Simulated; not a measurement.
# CHGeO+ (quintet): one geometry, many settings

What do other methods and options give for CHGeO+ (quintet) at this geometry, and how long do they take?

Method: the settings change from run to run; program: unnamed code, Gaussian basis.

22 further runs of the same task are left out: 11 that didn't finish, 11 set aside as unsound or not needed.

**1. What is computed**

The geometry is a PBE0/def2-TZVP stationary point (not a proven minimum) of the parent state, kept for this charge and spin. No spin-orbit coupling is included. The filled d shell of Ge may be among the frozen orbitals whatever the setting's name suggests; the logs give the count.

4 atoms, charge 1, spin multiplicity 5.

Atoms are counted from 1 here; the program's logs count them from 0.

Bond lengths: C1–Ge2 1.966 Å, Ge2–O3 1.786 Å, O3–H4 0.962 Å. Angles: C1–Ge2–O3 99.3°, Ge2–O3–H4 113.3°.

**2. HF/cc-pVDZ**

in.yaml

```yaml
crystal:
  periodic: [false, false, false]
  atoms:
    - {symbol: C, position_ang: [0.000000, -1.033092, 1.493061]}
    - {symbol: Ge, position_ang: [0.000000, 0.334803, 0.081537]}
    - {symbol: O, position_ang: [0.000000, -0.729085, -1.353363]}
    - {symbol: H, position_ang: [0.000000, -0.245076, -2.185226]}
basis:
  gaussian: {orbitals: cc-pVDZ, fitting: {mean_field: def2-universal-jkfit}}
total_charge: 1
magnetization: {spin_polarized: false, initial_magnetization: 4}
hamiltonian: {xc: hf, pseudopotentials: {relativity: scalar}}
scf: {lower_state_search: off}
output: {orbitals: {seedname: orbitals}}
```

Run with:

```
> dft run in.yaml --threads 1 --pin off --events-out ev --progress --plain --max-ram 2393MiB
```

The program printed:

```text
Functional definition: HF
  name "HF"
  cite "Fock, Z. Phys. 61, 126 (1930) doi:10.1007/BF01340294"
  parent pbe
  exchange = exact_x
  correlation = 0
these checks for a lower state are left out or cut short: stability, starts, cluster_reference, orbital_swaps, neighbouring_geometries, increment
436 factors; integrals over basis functions are off by at most 1.9e-1 eV
mean field evaluation 1: about -60002.8589 eV, gradient 5.5e1 eV
mean field evaluation 2: about -59988.2672 eV, gradient 8.1e1 eV
mean field evaluation 4: about -60010.4657 eV, gradient 8.4e0 eV
mean field evaluation 8: about -60010.9029 eV, gradient 2.6e-1 eV
mean field -60010.90433611 eV, -2205.3600575001 hartree, gradient 1.7e-6 eV, S^2 6.000000; 0 other end points of the search recorded, 0 dependent functions left out
reference -60010.90433611 eV, -2205.3600575001 hartree; 25, 21 occupied and 35, 39 virtual orbitals, 436 factors
Total energy: -60010.90433611 eV, -2205.3600575001 hartree
Relativity: scalar
Checks for a lower state left out: stability, starts, cluster_reference, orbital_swaps, neighbouring_geometries, increment
```

Run time: 0.66 s. Hardware: 1 thread of Arm Neoverse N1, shared host.

**3. HF/cc-pVDZ**

Changes to in.yaml since step 2:

```diff
@@ -8,7 +8,7 @@
 basis:
-  gaussian: {orbitals: cc-pVDZ, fitting: {mean_field: def2-universal-jkfit}}
+  gaussian: {orbitals: cc-pVDZ}
 total_charge: 1
 magnetization: {spin_polarized: false, initial_magnetization: 4}
-hamiltonian: {xc: hf, pseudopotentials: {relativity: scalar}}
-scf: {lower_state_search: off}
+hamiltonian: {xc: hf}
+accuracy: high
 output: {orbitals: {seedname: orbitals}}
```

Launched as before.

The program printed:

```text
Functional definition: HF
  name "HF"
  cite "Fock, Z. Phys. 61, 126 (1930) doi:10.1007/BF01340294"
  parent pbe
  exchange = exact_x
  correlation = 0
1261 factors; integrals over basis functions are off by at most 4.5e-9 eV
mean field evaluation 1: about -59535.4494 eV, gradient 5.6e1 eV
mean field evaluation 2: about -59535.4607 eV, gradient 5.6e1 eV
mean field evaluation 4: about -59541.5255 eV, gradient 2.1e1 eV
mean field evaluation 8: about -59543.5337 eV, gradient 4.9e-1 eV
mean field evaluation 16: about -59543.5392 eV, gradient 3.1e-7 eV
mean field evaluation 32: about -59541.8082 eV, gradient 4.1e0 eV
mean field evaluation 64: about -59536.5041 eV, gradient 2.1e0 eV
mean field -59543.53917480 eV, -2188.1847046134 hartree, gradient 2.7e-8 eV, S^2 6.000000; 1 other end points of the search recorded, 0 dependent functions left out
reference -59543.53917480 eV, -2188.1847046134 hartree; 25, 21 occupied and 35, 39 virtual orbitals, 1261 factors
Total energy: -59543.53917480 eV, -2188.1847046134 hartree
```

Run time: 4.2 s. Hardware: 1 thread of Arm Neoverse N1, shared host.

**4. HF/cc-pVDZ**

Changes to in.yaml since step 3:

```diff
@@ -12,3 +12,2 @@
 hamiltonian: {xc: hf}
-accuracy: high
-output: {orbitals: {seedname: orbitals}}
+output: {forces: true, orbitals: {seedname: orbitals}}
```

The command is unchanged.

The program printed (excerpt; [...] marks lines left out):

```text
Functional definition: HF
  name "HF"
  cite "Fock, Z. Phys. 61, 126 (1930) doi:10.1007/BF01340294"
  parent pbe
[...]
633 factors; integrals over basis functions are off by at most 1.4e-3 eV
[...]
mean field -59543.53889253 eV, -2188.1846942402 hartree, gradient 2.0e-5 eV, S^2 6.000000; 1 other end points of the search recorded, 0 dependent functions left out
[...]
reference -59543.53889253 eV, -2188.1846942402 hartree; 25, 21 occupied and 35, 39 virtual orbitals, 633 factors
Total energy: -59543.53889253 eV, -2188.1846942402 hartree
Atom 0 at     0.000000    -1.033092     1.493061 Å, force    -0.000000     1.861549    -1.056647 eV/Å
Atom 1 at     0.000000     0.334803     0.081537 Å, force     0.000000    -3.646312     0.171791 eV/Å
Atom 2 at     0.000000    -0.729085    -1.353363 Å, force    -0.000000     2.313215     0.880163 eV/Å
Atom 3 at     0.000000    -0.245076    -2.185226 Å, force    -0.000000    -0.528452     0.004693 eV/Å
Dipole moment:     0.000000     0.644368    -0.036971 e Å
```

Wall time 3.1 s (1 thread of Arm Neoverse N1, shared host).

**5. HF/cc-pVDZ**

Changes to in.yaml since step 4:

```diff
@@ -12,2 +12,2 @@
 hamiltonian: {xc: hf}
-output: {forces: true, orbitals: {seedname: orbitals}}
+output: {orbitals: {seedname: orbitals}}
```

The command is unchanged.

The program printed:

```text
Functional definition: HF
  name "HF"
  cite "Fock, Z. Phys. 61, 126 (1930) doi:10.1007/BF01340294"
  parent pbe
  exchange = exact_x
  correlation = 0
633 factors; integrals over basis functions are off by at most 1.4e-3 eV
mean field evaluation 1: about -59535.4195 eV, gradient 5.6e1 eV
mean field evaluation 2: about -59535.4788 eV, gradient 5.6e1 eV
mean field evaluation 4: about -59541.5147 eV, gradient 2.1e1 eV
mean field evaluation 8: about -59543.4904 eV, gradient 1.0e0 eV
mean field evaluation 16: about -59543.5389 eV, gradient 9.6e-5 eV
mean field evaluation 32: about -59539.4422 eV, gradient 3.3e0 eV
mean field evaluation 64: about -59538.8029 eV, gradient 2.5e0 eV
mean field -59543.53889253 eV, -2188.1846942402 hartree, gradient 2.0e-5 eV, S^2 6.000000; 1 other end points of the search recorded, 0 dependent functions left out
reference -59543.53889253 eV, -2188.1846942402 hartree; 25, 21 occupied and 35, 39 virtual orbitals, 633 factors
Total energy: -59543.53889253 eV, -2188.1846942402 hartree
```

Wall time 2.5 s (1 thread of Arm Neoverse N1, shared host).

**6. CCSD/cc-pVDZ**

Changes to in.yaml since step 5:

```diff
@@ -11,3 +11,5 @@
 magnetization: {spin_polarized: false, initial_magnetization: 4}
-hamiltonian: {xc: hf}
-output: {orbitals: {seedname: orbitals}}
+hamiltonian: {xc: {name: B3LYP}}
+correlation: {method: ccsd, electrons: valence}
+scf: {lower_state_search: off}
+output: {forces: true}
```

Same command.

The program printed (excerpt; [...] marks lines left out):

```text
Functional definition: B3LYP
  name "B3LYP"
  cite "Stephens, Devlin, Chabalowski & Frisch, J. Phys. Chem. 98, 11623 (1994) doi:10.1021/j100096a001"
  cite "Becke, Phys. Rev. A 38, 3098 (1988) doi:10.1103/PhysRevA.38.3098"
  cite "Lee, Yang & Parr, Phys. Rev. B 37, 785 (1988) doi:10.1103/PhysRevB.37.785"
  cite "Vosko, Wilk & Nusair, Can. J. Phys. 58, 1200 (1980) doi:10.1139/p80-159"
[...]
633 factors; integrals over basis functions are off by at most 1.4e-3 eV
[...]
mean field -59603.36560955 eV, -2190.3832855388 hartree, gradient 4.6e-6 eV, S^2 6.000000; 0 other end points of the search recorded, 0 dependent functions left out
11 core orbitals not correlated: weight in the atoms' cores, before any rotation towards them, 1.000 or more for the frozen orbitals, at most 0.000 for the correlated occupied ones
reference -59542.51910926 eV, -2188.1472178964 hartree; 14, 10 occupied and 35, 39 virtual orbitals, 633 factors
second order -9.69696110 eV of doubles, -0.75862386 eV of singles
cycle   1  -9.84462468 eV  change    6.0e-1 eV  update   1.3e-1
[...]
cycle  16  -10.38365235 eV  change    2.6e-7 eV  update   4.5e-7
[...]
Total energy: -59552.90276161 eV, -2188.5288100818 hartree
Atom 0 at     0.000000    -1.033092     1.493061 Å, force     0.000000     1.275801    -0.692070 eV/Å
Atom 1 at     0.000000     0.334803     0.081537 Å, force     0.000000    -1.953525     0.891737 eV/Å
Atom 2 at     0.000000    -0.729085    -1.353363 Å, force     0.000000     0.498670     0.791413 eV/Å
Atom 3 at     0.000000    -0.245076    -2.185226 Å, force     0.000000     0.179054    -0.991080 eV/Å
Dipole moment:    -0.000000     0.470166    -0.158761 e Å
Checks for a lower state left out: starts, cluster_reference, orbital_swaps, neighbouring_geometries, increment
```

Wall time 30 s (1 thread of Arm Neoverse N1, shared host); peak memory 0.25 GiB.

From the report: correlation -10.3837 eV; T1 0.025; largest double amplitude 0.04. The orbitals are Kohn-Sham ones, so correlation energy and T1 don't compare with those on Hartree-Fock orbitals.

**7. All runs side by side**

Where basis and cores are those of an earlier UCCSDT(Q)/cc-pVDZ run (-59552.9605 eV), and the state is the same kind, the miss against it is given.

| level | correlated | functions | energy (eV) | from UCCSDT(Q) (meV) | time |
| --- | --- | --- | --- | --- | --- |
| HF/cc-pVDZ (relativity set) |  | 60 | -60010.9043 |  | 0.66 s |
| HF/cc-pVDZ |  | 60 | -59543.5392 | 9421.3 | 4.2 s |
| HF/cc-pVDZ |  | 60 | -59543.5389 | 9421.6 | 3.1 s |
| HF/cc-pVDZ |  | 60 | -59543.5389 | 9421.6 | 2.5 s |
| CCSD/cc-pVDZ (on B3LYP orbitals) | valence | 60 | -59552.9028 |  | 30 s |

**8. Summary of results**

| quantity | value |
| --- | --- |
| runs | 5 |
| quickest | HF/cc-pVDZ (relativity set), 0.66 s |
| slowest | CCSD/cc-pVDZ (on B3LYP orbitals), 30 s |

What this shows: Total energies in different bases, with other cores or another treatment of relativity can't be set against each other. CCSD/cc-pVDZ (on B3LYP orbitals) took 46 times as long as HF/cc-pVDZ (relativity set); the jobs differ in more than the method. Hartree-Fock, CASSCF and CASCI lack dynamic correlation by design.
